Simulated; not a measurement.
# C3N4: a relaxation, part 2 of 2

Aim: relax the cell and atoms of C3N4.

DFT PBEsol, scalar-relativistic, plane waves, PAW. The steps go on from the part before.

**4. Variant: ecutwfc 58.8 Ry**

Contents of input.yaml:

```yaml
crystal:
  lattice:
    - [2.377853885, 1.3728545806, 3.4003970952]
    - [-2.377853885, 1.3728545806, 3.4003970952]
    - [0.0, -2.7457091612, 3.4003970952]
  atoms:
    - { symbol: C, position: [0.490306301, 0.490306301, 0.018855424] }
    - { symbol: C, position: [0.490306301, 0.018855424, 0.490306301] }
    - { symbol: C, position: [0.018855424, 0.490306301, 0.490306301] }
    - { symbol: "N", position: [0.6604506611, 0.1696988442, 0.1696988442] }
    - { symbol: "N", position: [0.1696988442, 0.1696988442, 0.6604506611] }
    - { symbol: "N", position: [0.6656826245, 0.6656826245, 0.6656826245] }
    - { symbol: "N", position: [0.1696988442, 0.6604506611, 0.1696988442] }
basis:
  ecutwfc: "58.8 Ry"
kpoints:
  mp_grid: { grid: [6, 6, 6] }
hamiltonian:
  xc: pbesol
scf:
  occupations: { method: gaussian, width: 0.02 }
output:
  forces: true
  eigenvalues: true
  stress: true
```

Run with:

```console
$ dft run input.yaml --threads 2 --pin off --max-ram 5120MiB --backend cpu --events-out ev --progress --plain --runs-dir out
```

Log:

```text
Warning: RAYON_NUM_THREADS=2 ignored (pool sized by the plan → 2); use --threads N
Engine: dft, aarch64-unknown-linux-gnu
Pseudopotentials: kind: paw
Pseudopotential: C, paw, valence charge 4, recommended cutoff 420 eV (normal), C.paw
Pseudopotential: N, paw, valence charge 5, recommended cutoff 420 eV (normal), N.paw
Functional definition: PBEsol
  exchange = pbesol_x
  correlation = pbesol_c
Crystal: 7 atoms, lattice volume = 66.603 Å³
Basis set: ecut = 800.0147556320471 eV, 3393 PW (Γ), exchange–correlation on 90×90×90 points (8 copies of the dense FFT grid, shifted against one another)
Bands: 23, of which v1, the nominal top of the filled ones, is band 16 counted from 1 (15 counted from 0)
Symmetry: 6 space group operations
Space group: R3m (ITA 160), of the structure as read, at distance tolerance 4.1e-5 Å
k-points: 32 of 216 (time reversal used)
Non-local potential: C, projectors of the file, l = 0: 2, l = 1: 2, l = 2: 1
Non-local potential: N, projectors of the file, l = 0: 2, l = 1: 2, l = 2: 1
PAW form: soft (Blöchl's): semilocal exchange-correlation on the pseudo side does not see the compensation charge
PAW frozen core: C, regenerated for the run's functional, and the local potential with it (the file was generated under x = pbe(κ = 0.804, μ = 0.2195149727645171), c = pbe(β = 0.06672455060314922))
PAW frozen core: N, regenerated for the run's functional, and the local potential with it (the file was generated under x = pbe(κ = 0.804, μ = 0.2195149727645171), c = pbe(β = 0.06672455060314922))
PAW one-centre angular grid: C, 110 points (default); XC on 64 Gauss nodes
PAW one-centre angular grid: N, 110 points (default); XC on 64 Gauss nodes
Initial density: superposition of atomic densities (neutral atoms: chi_scale 0, normalization atom), corrected by the library's trained network
Initial wavefunctions: pseudopotential atomic-orbital guess
Functional: x = pbesol(κ = 0.804, μ = 0.12345679012345678), c = pbesol(β = 0.046)
SCF iter   1: F=—  HF=-2252.334322 eV  |F-HF|=—  |Δ(HF+E_count)|=         —  Δρ=1.66e-2  dr2=1.68e-1  ethr=1.77e-3  ⟨swp⟩=6.1  Hψ=3518  notcnv=0
preconditioner: auto → none  [insulator: Δε(μ)=1.459 eV  Ē_g=16.018 eV  σ=0.020 eV  W_gap=1.00  n_scr=14 (ndim 8)  ℏωp=25.7 eV  f_vac=0.094  D(μ)=0.00/eV (n_scr^D=0)  ε∞_Penn≈3.6]
SCF iter   2: F=—  HF=-2252.302886 eV  |F-HF|=—  |Δ(HF+E_count)|=   3.14e-2  Δρ=1.32e-2  dr2=8.08e-2  ethr=5.25e-4  ⟨swp⟩=2.7  Hψ=1486  notcnv=0  defer=66
SCF iter   3: F=—  HF=-2252.285497 eV  |F-HF|=—  |Δ(HF+E_count)|=   1.74e-2  Δρ=4.63e-3  dr2=7.16e-3  ethr=2.53e-4  ⟨swp⟩=2.0  Hψ=1193  notcnv=0  defer=34
automatic band count: iteration 3 solves 22 bands in place of 23: the levels show a gap, and the empty bands left out lie too high to hold charge; the band table lists the bands solved (type scf.n_extra_bands for more)
SCF iter   4: F=—  HF=-2252.283927 eV  |F-HF|=—  |Δ(HF+E_count)|=   1.57e-3  Δρ=1.34e-3  dr2=4.67e-4  ethr=2.24e-5  ⟨swp⟩=2.1  Hψ=1199  notcnv=0  defer=35
SCF iter   5: F=—  HF=-2252.283906 eV  |F-HF|=—  |Δ(HF+E_count)|=   2.10e-5  Δρ=3.41e-4  dr2=2.64e-5  ethr=1.46e-6  ⟨swp⟩=2.1  Hψ=1145  notcnv=0  defer=35
SCF iter   6: F=—  HF=-2252.283966 eV  |F-HF|=—  |Δ(HF+E_count)|=   6.05e-5  Δρ=1.10e-4  dr2=2.06e-6  ethr=8.24e-8  ⟨swp⟩=2.1  Hψ=1106  notcnv=0  defer=35
SCF iter   7: F=-2252.283969 eV  HF=-2252.283969 eV  |F-HF|=9.93e-8  |Δ(HF+E_count)|=   2.21e-6  Δρ=1.74e-5  dr2=6.07e-8  ethr=3.13e-10  ⟨swp⟩=8.8  Hψ=3637  notcnv=0
SCF 1 converged in 7 iterations: F = -2252.283969 eV  dr2 = 6.07e-8
SCF converged after 7 iterations
Free energy (F): -2252.283969 eV
Harris-Foulkes:  -2252.283969 eV  (|F-HF|=9.93e-8)
Internal energy: -2252.283969 eV  (E = F + TS)
E sigma→0 (E₀):  -2252.283969 eV
Fermi energy:    6.353244 eV
--- Per-component energies (eV) ---
  E_band       = -133.183436
  E_kinetic    = 796.391679
  E_local      = -1719.447267  (includes V_loc(G=0)·N_el)
  E_nonlocal   = 266.611270
  E_hartree    = 548.748377
  E_xc         = -375.937614
  E_vxc        = -474.864658  (∫ρ·V_xc dr)
  E_paw        = -777.959475  (= ΣΔE_a)
  E_vpaw       = -99.371669  (= ΣTr[D̂ρ^β])
  E_aug_tail   = 0.000010  (compensation charges beyond the density's cutoff)
  E_ewald      = -990.866646
  E_core_change = 0.175697  (= ΣΔE_core)
  E_smearing   = -0.000000  (= −TS)
  E_closure    = -0.000000  (closes the sum)
  Σ components = -2252.283969   (vs F -2252.283969, Δ=0.00e0)
--- Forces (eV/Å), atoms counted from 1 ---
  atom   1  C      0.00000000     0.00004448     0.00008236
  atom   2  C      0.00003852    -0.00002224     0.00008236
  atom   3  C     -0.00003852    -0.00002224     0.00008236
  atom   4  N     -0.00283691    -0.00163789    -0.00023660
  atom   5  N      0.00000000     0.00327579    -0.00023660
  atom   6  N      0.00000000    -0.00000000     0.00046302
  atom   7  N      0.00283691    -0.00163789    -0.00023660
  max |Σ_I F_I| component: 2.99e-7 eV/Å
--- Stress (GPa, compression-positive) ---
        0.002705       0.000000       0.000000
        0.000000       0.002705      -0.000000
        0.000000      -0.000000      -0.025850
  P = ⅓ Tr σ = -0.0068 GPa (-0.068 kbar)
--- Band table (eV; the first three rows and the last of 32) ---
  k-point 0: bands = ["-17.0313", "-12.6468", "-12.2897", "-12.2897", "-8.8327", "-8.8327", "-3.3574", "-2.1974", "-1.2733", "-1.1251", "-1.1251", "1.7135", "1.7135", "2.7467", "5.7195", "5.7195", "6.9870", "6.9870", "9.7051", "12.0940", "12.2554", "12.4465"]
  k-point 1: bands = ["-16.8914", "-13.4305", "-12.3830", "-11.9442", "-8.5288", "-8.2391", "-3.5791", "-2.0941", "-1.8253", "-1.2827", "-0.7919", "1.0247", "1.5880", "3.0517", "5.1569", "5.6088", "7.2876", "7.4993", "10.0441", "12.2912", "12.3907", "12.9127"]
  k-point 2: bands = ["-16.5080", "-14.4282", "-12.5451", "-11.8303", "-7.8315", "-6.8285", "-4.2083", "-3.2912", "-1.7841", "-1.4911", "0.0076", "0.2696", "1.3640", "3.2071", "3.7817", "5.3764", "7.8984", "8.6551", "10.9480", "12.4232", "12.5325", "14.2867"]
  k-point 31: bands = ["-16.8886", "-12.6919", "-12.3397", "-12.3397", "-8.8814", "-8.8814", "-3.4971", "-3.3317", "-1.2792", "-1.1120", "-1.1120", "2.1838", "2.1838", "3.1300", "5.6859", "5.6859", "7.4334", "7.4334", "11.9182", "12.5559", "12.5559", "12.8857"]
```

Wall time 5.4 s (2 threads of Arm Neoverse V1, shared host); peak memory 0.41 GiB.

| run | ending | energy change | pressure (GPa) | gap (eV) | force (eV/Å) | cycles | time |
| --- | --- | --- | --- | --- | --- | --- | --- |
| step 3 | converged | 0 | 0.0 | 1.27 | 0.00 | - | 54 s |
| variant | converged | -5.0 meV/atom | 0.0 | 1.27 | 0.00 | 7 | 5.4 s |

Changing the cutoff moves the energy by -5.0 meV/atom. More plane waves (800.015 against 420 eV) lower the energy, so the reference carries about that much basis error.

**5. Summary of results**

The summary covers parts 1 to 2. Changes of volume or cell count from the first structure of part 1.

| quantity | value |
| --- | --- |
| relaxed cell (conventional) | a = 4.756 Å, b = 4.756 Å, c = 10.201 Å, α = 90.00°, β = 90.00°, γ = 120.00° |
| space group (0.01 Å) | R3m (No. 160) |
| volume | 9.51 Å³/atom |
| formation energy (elements from runs with the same settings, not shown) | +0.24 eV/atom |
| gap on the mesh | 1.27 eV |
| step 4, run with ecutwfc 58.8 Ry (against step 3) | -5.0 meV/atom |

The cell shrank by 5.9 % in volume on relaxing.

These are semilocal Kohn-Sham gaps, which aren't the measured quantity. Such gaps usually fall short of the measured ones.
